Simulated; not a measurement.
Molecular dynamics of Ho2CuO4

input.yaml

```yaml
accuracy: low
crystal:
  lattice:
    - [5.974942, -2.76924, 0.0]
    - [5.974942, 2.76924, 0.0]
    - [0.0, 0.0, 5.533502]
  atoms:
    - { symbol: Ho, position: [0.35239963, 0.35156133, 0.01751107], spin: 4.0 }
    - { symbol: Ho, position: [0.64543779, 0.66382886, 0.00186238], spin: 4.0 }
    - { symbol: Ho, position: [0.14508408, 0.17325453, 0.50346361], spin: 4.0 }
    - { symbol: Ho, position: [0.85891149, 0.8318274, 0.51724884], spin: 4.0 }
    - { symbol: Cu, position: [-0.01116705, 0.00466034, -0.01104087] }
    - { symbol: Cu, position: [0.51829593, 0.4897907, 0.51894787] }
    - { symbol: O, position: [0.73272364, 0.28689352, 0.19626206] }
    - { symbol: O, position: [0.01552137, 0.47147164, 0.24520703] }
    - { symbol: O, position: [0.54421125, 0.98490745, 0.23480513] }
    - { symbol: O, position: [0.27557011, 0.71927896, 0.27186078] }
    - { symbol: O, position: [0.81904139, 0.21385592, 0.69558628] }
    - { symbol: O, position: [0.49327909, 0.02462414, 0.75393518] }
    - { symbol: O, position: [0.98714029, 0.50480373, 0.72997499] }
    - { symbol: O, position: [0.23406438, 0.73181693, 0.75782917] }
magnetization:
  spin_polarized: true
basis:
  ecutwfc: 420.0
kpoints:
  mp_grid: { grid: [2, 2, 2] }
hamiltonian:
  xc: pbe
scf:
  occupations: { method: fermi_dirac, width: 0.05 }
  lower_state_search: "off"
md:
  timestep: 1
  n_steps: 50
  ensemble: nvt_langevin
  temperature: 910.0
  initial_velocities: maxwell_boltzmann
  seed: 263085
  friction: 0.005
```

Command:

```bash
$ dft run input.yaml --threads 2 --pin off --max-ram 5120MiB --backend cpu --events-out ev --progress --plain --runs-dir out
```

It goes on from the last frame of an earlier run, with new velocities.

Output, in part (step lines):

```
md step     0: t =     0.00 fs  T =   845.0 K  F+E_penalty+E_count = -63081.30008636 eV  E_kin = 1.529146 eV  (79 SCF iters)
md step     1: t =     1.00 fs  T =   852.0 K  F+E_penalty+E_count = -63081.27239538 eV  E_kin = 1.541760 eV  (49 SCF iters)
md step     2: t =     2.00 fs  T =   813.0 K  F+E_penalty+E_count = -63081.23988742 eV  E_kin = 1.471221 eV  (48 SCF iters)
md step     3: t =     3.00 fs  T =   776.1 K  F+E_penalty+E_count = -63081.20758313 eV  E_kin = 1.404482 eV  (42 SCF iters)
md step     4: t =     4.00 fs  T =   767.4 K  F+E_penalty+E_count = -63081.17497567 eV  E_kin = 1.388758 eV  (48 SCF iters)
md step     5: t =     5.00 fs  T =   812.7 K  F+E_penalty+E_count = -63081.14145090 eV  E_kin = 1.470755 eV  (44 SCF iters)
md step     6: t =     6.00 fs  T =   793.5 K  F+E_penalty+E_count = -63081.10962179 eV  E_kin = 1.435995 eV  (48 SCF iters)
md step     7: t =     7.00 fs  T =   808.3 K  F+E_penalty+E_count = -63081.08041910 eV  E_kin = 1.462643 eV  (41 SCF iters)
md step     8: t =     8.00 fs  T =   818.8 K  F+E_penalty+E_count = -63081.05561308 eV  E_kin = 1.481805 eV  (45 SCF iters)
md step     9: t =     9.00 fs  T =   801.2 K  F+E_penalty+E_count = -63081.03743763 eV  E_kin = 1.449801 eV  (45 SCF iters)
md step    10: t =    10.00 fs  T =   757.2 K  F+E_penalty+E_count = -63081.02714998 eV  E_kin = 1.370284 eV  (38 SCF iters)
md step    11: t =    11.00 fs  T =   733.9 K  F+E_penalty+E_count = -63081.02304385 eV  E_kin = 1.328047 eV  (49 SCF iters)
md step    12: t =    12.00 fs  T =   705.9 K  F+E_penalty+E_count = -63081.02336107 eV  E_kin = 1.277373 eV  (33 SCF iters)
md step    13: t =    13.00 fs  T =   719.8 K  F+E_penalty+E_count = -63081.02925298 eV  E_kin = 1.302613 eV  (52 SCF iters)
md step    14: t =    14.00 fs  T =   748.3 K  F+E_penalty+E_count = -63081.03866768 eV  E_kin = 1.354128 eV  (42 SCF iters)
md step    15: t =    15.00 fs  T =   720.1 K  F+E_penalty+E_count = -63081.05133342 eV  E_kin = 1.303059 eV  (38 SCF iters)
md step    16: t =    16.00 fs  T =   693.5 K  F+E_penalty+E_count = -63081.06847333 eV  E_kin = 1.255038 eV  (51 SCF iters)
md step    17: t =    17.00 fs  T =   707.2 K  F+E_penalty+E_count = -63081.08791568 eV  E_kin = 1.279832 eV  (41 SCF iters)
md step    18: t =    18.00 fs  T =   694.8 K  F+E_penalty+E_count = -63081.10913115 eV  E_kin = 1.257424 eV  (26 SCF iters)
md step    19: t =    19.00 fs  T =   724.7 K  F+E_penalty+E_count = -63081.13191641 eV  E_kin = 1.311466 eV  (49 SCF iters)
md step    20: t =    20.00 fs  T =   730.2 K  F+E_penalty+E_count = -63081.15454522 eV  E_kin = 1.321328 eV  (50 SCF iters)
md step    21: t =    21.00 fs  T =   751.3 K  F+E_penalty+E_count = -63081.17643951 eV  E_kin = 1.359494 eV  (45 SCF iters)
md step    22: t =    22.00 fs  T =   775.8 K  F+E_penalty+E_count = -63081.19585826 eV  E_kin = 1.403858 eV  (48 SCF iters)
md step    23: t =    23.00 fs  T =   760.4 K  F+E_penalty+E_count = -63081.21345566 eV  E_kin = 1.376137 eV  (51 SCF iters)
md step    24: t =    24.00 fs  T =   739.5 K  F+E_penalty+E_count = -63081.22840167 eV  E_kin = 1.338219 eV  (43 SCF iters)
md step    25: t =    25.00 fs  T =   758.6 K  F+E_penalty+E_count = -63081.23463380 eV  E_kin = 1.372750 eV  (45 SCF iters)
md step    26: t =    26.00 fs  T =   710.6 K  F+E_penalty+E_count = -63081.23139759 eV  E_kin = 1.285997 eV  (32 SCF iters)
md step    27: t =    27.00 fs  T =   672.2 K  F+E_penalty+E_count = -63081.22167034 eV  E_kin = 1.216490 eV  (56 SCF iters)
md step    28: t =    28.00 fs  T =   612.5 K  F+E_penalty+E_count = -63081.20723683 eV  E_kin = 1.108408 eV  (51 SCF iters)
md step    29: t =    29.00 fs  T =   576.6 K  F+E_penalty+E_count = -63081.19008753 eV  E_kin = 1.043384 eV  (52 SCF iters)
md step    30: t =    30.00 fs  T =   571.9 K  F+E_penalty+E_count = -63081.17198722 eV  E_kin = 1.034883 eV  (60 SCF iters)
md step    31: t =    31.00 fs  T =   583.8 K  F+E_penalty+E_count = -63081.15378778 eV  E_kin = 1.056491 eV  (44 SCF iters)
md step    32: t =    32.00 fs  T =   559.3 K  F+E_penalty+E_count = -63081.13438432 eV  E_kin = 1.012071 eV  (53 SCF iters)
md step    33: t =    33.00 fs  T =   575.1 K  F+E_penalty+E_count = -63081.11419693 eV  E_kin = 1.040649 eV  (54 SCF iters)
md step    34: t =    34.00 fs  T =   577.6 K  F+E_penalty+E_count = -63081.09533841 eV  E_kin = 1.045209 eV  (56 SCF iters)
md step    35: t =    35.00 fs  T =   585.1 K  F+E_penalty+E_count = -63081.07974625 eV  E_kin = 1.058874 eV  (50 SCF iters)
md step    36: t =    36.00 fs  T =   567.2 K  F+E_penalty+E_count = -63081.06845439 eV  E_kin = 1.026378 eV  (53 SCF iters)
md step    37: t =    37.00 fs  T =   568.7 K  F+E_penalty+E_count = -63081.06403524 eV  E_kin = 1.029216 eV  (51 SCF iters)
md step    38: t =    38.00 fs  T =   570.4 K  F+E_penalty+E_count = -63081.06459306 eV  E_kin = 1.032302 eV  (50 SCF iters)
md step    39: t =    39.00 fs  T =   575.6 K  F+E_penalty+E_count = -63081.06987547 eV  E_kin = 1.041559 eV  (44 SCF iters)
md step    40: t =    40.00 fs  T =   616.3 K  F+E_penalty+E_count = -63081.08057532 eV  E_kin = 1.115246 eV  (38 SCF iters)
md step    41: t =    41.00 fs  T =   653.1 K  F+E_penalty+E_count = -63081.09333293 eV  E_kin = 1.181912 eV  (60 SCF iters)
md step    42: t =    42.00 fs  T =   691.1 K  F+E_penalty+E_count = -63081.10964243 eV  E_kin = 1.250579 eV  (50 SCF iters)
md step    43: t =    43.00 fs  T =   720.1 K  F+E_penalty+E_count = -63081.12966873 eV  E_kin = 1.303140 eV  (39 SCF iters)
md step    44: t =    44.00 fs  T =   711.6 K  F+E_penalty+E_count = -63081.15191112 eV  E_kin = 1.287742 eV  (57 SCF iters)
md step    45: t =    45.00 fs  T =   704.2 K  F+E_penalty+E_count = -63081.17613675 eV  E_kin = 1.274355 eV  (43 SCF iters)
md step    46: t =    46.00 fs  T =   706.1 K  F+E_penalty+E_count = -63081.20033179 eV  E_kin = 1.277726 eV  (52 SCF iters)
md step    47: t =    47.00 fs  T =   695.9 K  F+E_penalty+E_count = -63081.22269152 eV  E_kin = 1.259332 eV  (41 SCF iters)
md step    48: t =    48.00 fs  T =   714.2 K  F+E_penalty+E_count = -63081.24564715 eV  E_kin = 1.292438 eV  (40 SCF iters)
md step    49: t =    49.00 fs  T =   720.0 K  F+E_penalty+E_count = -63081.26888932 eV  E_kin = 1.302894 eV  (40 SCF iters)
md step    50: t =    50.00 fs  T =   723.6 K  F+E_penalty+E_count = -63081.28837763 eV  E_kin = 1.309403 eV  (39 SCF iters)
```

All steps were run. The mean temperature of the second half is 29 % below the set value. A run of 0.05 ps of so small a system gives no equilibrium averages. No Hubbard correction was used and the magnetic state wasn't searched. Limits of this set-up: coarse k mesh, low accuracy level.

Mean squared displacements from the first frame to the last, about the centre of mass: Ho 0.01 Å², Cu 0.04 Å², O 0.15 Å².

Last frame:

```xyz
14
Lattice="5.9749 -2.7692 0.0000 5.9749 2.7692 0.0000 0.0000 0.0000 5.5335" Properties=species:S:1:pos:R:3
Ho 4.233 0.017 0.073
Ho 7.827 -0.069 0.003
Ho 1.942 0.106 2.844
Ho 10.194 -0.077 2.819
Cu 0.025 0.078 -0.214
Cu 5.927 -0.038 2.623
O 6.041 -1.119 0.912
O 3.050 1.358 1.553
O 8.929 1.505 1.478
O 5.857 1.881 1.461
O 5.982 -1.632 3.691
O 3.044 -1.442 4.189
O 9.042 -1.364 4.315
O 6.037 0.900 4.340
```

The run took 25 min on 2 threads of AMD EPYC 9B45 (Zen 5), on a shared host, peak memory 1.5 GiB.
